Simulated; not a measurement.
# Mg: response to strain

Mg is deformed so: equal xx and yy strain of +2 %. What stress and forces result, by LAPW, PAW and all-electron datasets made for the crystal?

Method: DFT LDA, scalar-relativistic.

## Step 1: The system as given

The structure is hexagonal, space group P6_3/mmc (No. 194). The conventional cell has a = 3.209 Å, b = 3.209 Å, c = 5.210 Å, α = 90.00°, β = 90.00°, γ = 120.00°. Mg (site symmetry -6m2) is surrounded by 12 Mg at 3.20 to 3.21 Å.

As a file:

```
CELL_PARAMETERS angstrom
3.20927 0.00000 0.00000
-1.60464 2.77931 0.00000
0.00000 0.00000 5.21033
ATOMIC_POSITIONS crystal
Mg 0.33333 0.66667 0.25000
Mg 0.66667 0.33333 0.75000
```

Atoms are numbered in the order of the input: Mg1, Mg2.

## Step 2: The deformed structure

Space group P6_3/mmc before, P6_3/mmc after.

## Step 3: Full-potential LAPW

Input file input.yaml:

```yaml
crystal:
  lattice:
    - [3.2734569632, 0.0, 0.0]
    - [-1.6367284815, 2.8348968883, 0.0]
    - [0.0, 0.0, 5.21033]
  atoms:
    - { symbol: Mg, position: [0.3333333333, 0.6666666667, 0.25] }
    - { symbol: Mg, position: [0.6666666667, 0.3333333333, 0.75] }
kpoints:
  mp_grid: { grid: [12, 12, 7] }
  band_path:
    path:
      - [0.0, 0.0, 0.0]
      - [0.5, 0.0, 0.0]
      - [0.3333333333, 0.3333333333, 0.0]
      - [0.0, 0.0, 0.0]
      - [0.0, 0.0, 0.5]
      - [0.5, 0.0, 0.5]
      - [0.3333333333, 0.3333333333, 0.5]
      - [0.0, 0.0, 0.5]
      - [0.5, 0.0, 0.5]
    npoints: 5
scf:
  occupations: { method: fermi_dirac, width: 0.05 }
hamiltonian:
  xc: lda
  pseudopotentials: { kind: all_electron, lapw: { basis_error: 0.001 } }
output:
  forces: true
  stress: true
  eigenvalues: true
```

Launch:

```console
$ dft run input.yaml --threads 1 --pin off --max-ram 3072MiB --backend cpu --events-out ev --progress --plain --runs-dir out
```

Log, cut to the lines that bear on the results:

```text
LAPW: plane waves up to 5.179 Å⁻¹, error target 1.0e-3 eV per atom; small_component_spin mean_spin; Mg in spheres of 1.609 Å, 10 of its electrons in bands, Dirac shells []
[...]
Pseudopotentials: kind: all_electron
Pseudopotential: Mg, LAPW, valence charge 10, Koelling and Harmon's equation, gaussian nucleus
Functional definition: SPW92
[...]
Crystal: 2 atoms, lattice volume = 48.351 Å³
Basis set: ecut = 102.19626380457481 eV, 111 PW (Γ), exchange–correlation at level 2
Bands: 14, of which v1, the nominal top of the filled ones, is band 10 counted from 1 (9 counted from 0)
Symmetry: 24 space group operations
Space group: P63/mmc (ITA 194), of the structure as read, at distance tolerance 3.6e-5 Å
k-points: 76 of 1008
[...]
SCF iter   1: F=—  HF=-10858.449343 eV  |F-HF|=—  |Δ(HF+E_count)|=         —  Δρ=7.28e-3  dr2=2.19e-2  ethr=1.09e-4  ⟨swp⟩=3.2  Hψ=8025  notcnv=0
[...]
SCF iter   6: F=-10858.427488 eV  HF=-10858.427488 eV  |F-HF|=5.46e-10  |Δ(HF+E_count)|=   2.90e-8  Δρ=2.37e-6  dr2=3.16e-9  ethr=2.27e-9  ⟨swp⟩=2.3  Hψ=3087  notcnv=0
[...]
NSCF: frozen V_eff on 41 k-points
SCF converged after 6 iterations
Free energy (F): -10858.427488 eV
[...]
E sigma→0 (E₀):  -10858.423945 eV
Entropy (-TS):   -0.007086 eV (-3.543 meV/atom)
Fermi energy:    4.752706 eV
[...]
--- Forces (eV/Å), atoms counted from 1 ---
  atom   1  Mg    -0.00000000     0.00000000     0.00000000
  atom   2  Mg     0.00000000    -0.00000000     0.00000000
[...]
--- Stress (GPa, compression-positive) ---
       -3.554706      -0.000000       0.000000
       -0.000000      -3.554706       0.000000
        0.000000       0.000000      -3.515776
  P = ⅓ Tr σ = -3.5417 GPa (-35.417 kbar)
--- Band table (eV; the first three rows and the last of 76) ---
  k-point 0: bands = ["-70.5987", "-70.5960", "-38.0322", "-38.0075", "-38.0075", "-38.0037", "-38.0029", "-38.0029", "-1.8902", "3.3514", "3.7096", "15.1001", "15.1001", "15.2126"]
[...]
```

Run time: 3.9 s. Hardware: 1 thread of Arm Neoverse V2, shared host; peak memory 0.23 GiB.

Result: pressure -3.54 GPa; no gap.

## Step 4: Frozen-core PAW

Input file input.yaml:

```yaml
crystal:
  lattice:
    - [3.2734569632, 0.0, 0.0]
    - [-1.6367284815, 2.8348968883, 0.0]
    - [0.0, 0.0, 5.21033]
  atoms:
    - { symbol: Mg, position: [0.3333333333, 0.6666666667, 0.25] }
    - { symbol: Mg, position: [0.6666666667, 0.3333333333, 0.75] }
kpoints:
  mp_grid: { grid: [12, 12, 7] }
scf:
  occupations: { method: fermi_dirac, width: 0.05 }
hamiltonian:
  xc: lda
  pseudopotentials: { kind: paw }
output:
  forces: true
  stress: true
  eigenvalues: true
  efg: { contact_densities: true }
  write_density: true
  write_potential: true
  elf: true
  volumetric_format: npy
```

Launch:

```console
$ dft run input.yaml --threads 1 --pin off --max-ram 3072MiB --backend cpu --events-out ev --progress --plain --runs-dir out
```

Log, cut to the lines that bear on the results:

```text
[...]
Pseudopotentials: kind: paw
Pseudopotential: Mg, paw, valence charge 10, recommended cutoff 420 eV (normal)
[... 1 set-up line as earlier in the session ...]
[...]
Crystal: 2 atoms, lattice volume = 48.351 Å³
Basis set: ecut = 420 eV, 965 PW (Γ)
Bands: 14, of which v1, the nominal top of the filled ones, is band 10 counted from 1 (9 counted from 0)
[... 2 set-up lines as earlier in the session ...]
k-points: 76 of 1008
[...]
SCF iter   1: F=—  HF=-3803.155047 eV  |F-HF|=—  |Δ(HF+E_count)|=         —  Δρ=5.83e-3  dr2=6.15e-3  ethr=1.77e-3  ⟨swp⟩=6.0  Hψ=5605  notcnv=0
[...]
SCF iter   6: F=-3803.147601 eV  HF=-3803.147601 eV  |F-HF|=3.15e-10  |Δ(HF+E_count)|=   2.25e-8  Δρ=8.27e-7  dr2=1.05e-10  ethr=6.38e-11  ⟨swp⟩=5.0  Hψ=5697  notcnv=0
[...]
SCF converged after 6 iterations
Free energy (F): -3803.147601 eV
[...]
--- Forces (eV/Å), atoms counted from 1 ---
  atom   1  Mg     0.00000000     0.00000000     0.00000000
  atom   2  Mg    -0.00000000    -0.00000000     0.00000000
[...]
--- Stress (GPa, compression-positive) ---
       -3.578951       0.000000       0.000000
       -0.000000      -3.578951       0.000000
        0.000000       0.000000      -3.540331
  P = ⅓ Tr σ = -3.5661 GPa (-35.661 kbar)
--- PAW observables at the nuclei: V_zz in 10²¹ V/m², potentials from the cell's mean, atoms counted from 1 ---
  atom   1  Mg V_zz =    +0.050220   η = 0.0000   by run symmetry: allowed
            electrostatic potential = -1097.344846 V   contact ρ = 7718.204625 e/Å³
  atom   2  Mg V_zz =    +0.050220   η = 0.0000   by run symmetry: allowed
            electrostatic potential = -1097.344846 V   contact ρ = 7718.204625 e/Å³
--- Band table (eV; the first three rows and the last of 76) ---
  k-point 0: bands = ["-70.3695", "-70.3668", "-37.8108", "-37.7861", "-37.7861", "-37.7823", "-37.7815", "-37.7815", "-1.6524", "3.5880", "3.9471", "15.3283", "15.3283", "15.4406"]
[...]
```

Wall time 2.5 s (1 thread of Arm Neoverse V2, shared host); peak memory 0.32 GiB.

In short: pressure -3.57 GPa; no gap; Vzz Mg1 0.05 (η = 0.00) (10²¹ V/m²).

Density in a lattice plane of the grid's cell (edges 3.27 and 5.21 Å, at 0.333 of the third edge), which holds Mg.

Values in e/Å³, 12 rows by 8 columns:
```
 0.09  0.08  0.08  0.09  0.12  0.20  0.17  0.11
 0.10  0.09  0.09  0.12  0.94  6.49  4.35  0.32
 0.11  0.09  0.09  0.15  3.60 23.63 16.31  0.97
 0.10  0.09  0.09  0.12  0.80  5.68  3.77  0.29
 0.09  0.08  0.08  0.09  0.12  0.18  0.16  0.11
 0.09  0.08  0.08  0.09  0.09  0.10  0.10  0.09
 0.09  0.09  0.09  0.09  0.09  0.09  0.09  0.09
 0.10  0.11  0.11  0.10  0.09  0.09  0.09  0.10
 0.11  0.13  0.13  0.10  0.10  0.10  0.10  0.10
 0.10  0.11  0.11  0.10  0.09  0.09  0.09  0.10
 0.09  0.09  0.09  0.09  0.09  0.09  0.09  0.09
 0.09  0.08  0.08  0.09  0.09  0.10  0.10  0.09
```
Columns run along the first of these edges and rows up along the second, over one cell in 8 and 12 even steps from the bottom left corner. Atoms in the plane (fractional): Mg at (0.67, 0.75).

ELF in the same plane.

Ten even steps from '0' (0.06) to '9' (0.65):
```
7777776531101246
5777763100110002
3678741014555200
1588630145445520
1588620255324530
1588630145445520
3678741014554200
5777763100110002
7777776421001246
7777777776556677
7666677888888888
5433356889999987
3100124789999986
1000013689999974
1000012589999973
1000013689999974
3100124789999986
5433356889999987
7665677888888888
7777777776666777
```
Columns run along the first of these edges and rows up along the second, over one cell in 16 and 20 even steps from the bottom left corner. Atoms in the plane (fractional): Mg at (0.67, 0.75).

Both are smooth fields of the valence electrons: close to the nuclei they are not physical.

Maxima of ELF outside the ion cores: 0.66 between the atoms, 1.8 Å from Mg.

## Step 5: Datasets made for this crystal

Changes to input.yaml since step 4:

```diff
@@ -14,3 +14,3 @@
   xc: lda
-  pseudopotentials: { kind: paw }
+  pseudopotentials: { kind: all_electron, datasets: crystal }
 output:
@@ -20,5 +20 @@
   efg: { contact_densities: true }
-  write_density: true
-  write_potential: true
-  elf: true
-  volumetric_format: npy
```

Launch:

```console
$ dft run input.yaml --threads 1 --pin off --max-ram 3072MiB --backend cpu --events-out ev --progress --plain --runs-dir out
```

Log, cut to the lines that bear on the results:

```text
[...]
band count auto-derived: 7 (N_el = 4.0; filled up to band 2; 6 by the electrons, moments and atoms)
[...]
[... 1 set-up line as earlier in the session ...]
Pseudopotential: Mg, paw, valence charge 2, recommended cutoff 100 eV (normal), Koelling and Harmon's equation, gaussian nucleus
[... 1 set-up line as earlier in the session ...]
[...]
Crystal: 2 atoms, lattice volume = 48.351 Å³
Basis set: ecut = 100 eV, 111 PW (Γ)
Bands: 7, of which v1, the nominal top of the filled ones, is band 2 counted from 1 (1 counted from 0)
[... 2 set-up lines as earlier in the session ...]
k-points: 76 of 1008
[...]
SCF iter   1: F=—  HF=-10858.455589 eV  |F-HF|=—  |Δ(HF+E_count)|=         —  Δρ=1.21e-2  dr2=8.88e-2  ethr=2.17e-3  ⟨swp⟩=3.5  Hψ=3598  notcnv=0
[...]
  The terms above E_closure are by the made datasets' own strengths, without shells solved beside the bands.
--- Forces (eV/Å), atoms counted from 1 ---
  atom   1  Mg     0.00000000     0.00000000     0.00000000
  atom   2  Mg    -0.00000000    -0.00000000     0.00000000
[...]
--- Stress (GPa, compression-positive) ---
       -3.559107       0.000000       0.000000
       -0.000000      -3.559107       0.000000
        0.000000       0.000000      -3.519118
  P = ⅓ Tr σ = -3.5458 GPa (-35.458 kbar)
--- PAW observables at the nuclei: V_zz in 10²¹ V/m², potentials from the cell's mean, atoms counted from 1 ---
  atom   1  Mg V_zz =    +0.050897   η = 0.0000   by run symmetry: allowed
            electrostatic potential = -1095.395534 V   contact ρ = 7722.484699 e/Å³
  atom   2  Mg V_zz =    +0.050897   η = 0.0000   by run symmetry: allowed
            electrostatic potential = -1095.395534 V   contact ρ = 7722.484699 e/Å³
--- Band table (eV; the first three rows and the last of 76) ---
  k-point 0: bands = ["-1.8902", "3.3514", "3.7096", "15.1001", "15.1001"]
[...]
```

Run time: 1.5 s. Hardware: 1 thread of Arm Neoverse V2, shared host; peak memory 0.25 GiB.

In short: pressure -3.55 GPa; no gap; Vzz Mg1 0.05 (η = 0.00) (10²¹ V/m²).

## Step 6: Side by side

Stress (GPa, compression positive):

```tsv
method	xx	yy	zz	yz	xz	xy
LAPW	-3.55	-3.55	-3.52	0.00	0.00	0.00
PAW	-3.58	-3.58	-3.54	0.00	0.00	0.00
crystal datasets	-3.56	-3.56	-3.52	0.00	0.00	0.00
```

| method | pressure (GPa) | Vzz Mg1 (10²¹ V/m²) | SCF cycles, all passes |
| --- | --- | --- | --- |
| LAPW | -3.54 | – | 6 |
| PAW | -3.57 | 0.05 | 6 |
| crystal datasets | -3.55 | 0.05 | 5 |

## Step 7: What came out

| quantity | value |
| --- | --- |
| pressure | LAPW -3.54, PAW -3.57, crystal datasets -3.55 GPa |
| largest shear or deviatoric stress (LAPW) | 0.03 GPa |

The largest part of the stress beyond the pressure is 0.03 GPa in size, in the zz component; the atoms are carried along and not relaxed. No run of the undeformed cell stands beside it, so the pressure holds what the given cell had before the change. PAW: stress within 0.02 GPa of LAPW. Crystal datasets: stress within 0.01 GPa of LAPW.
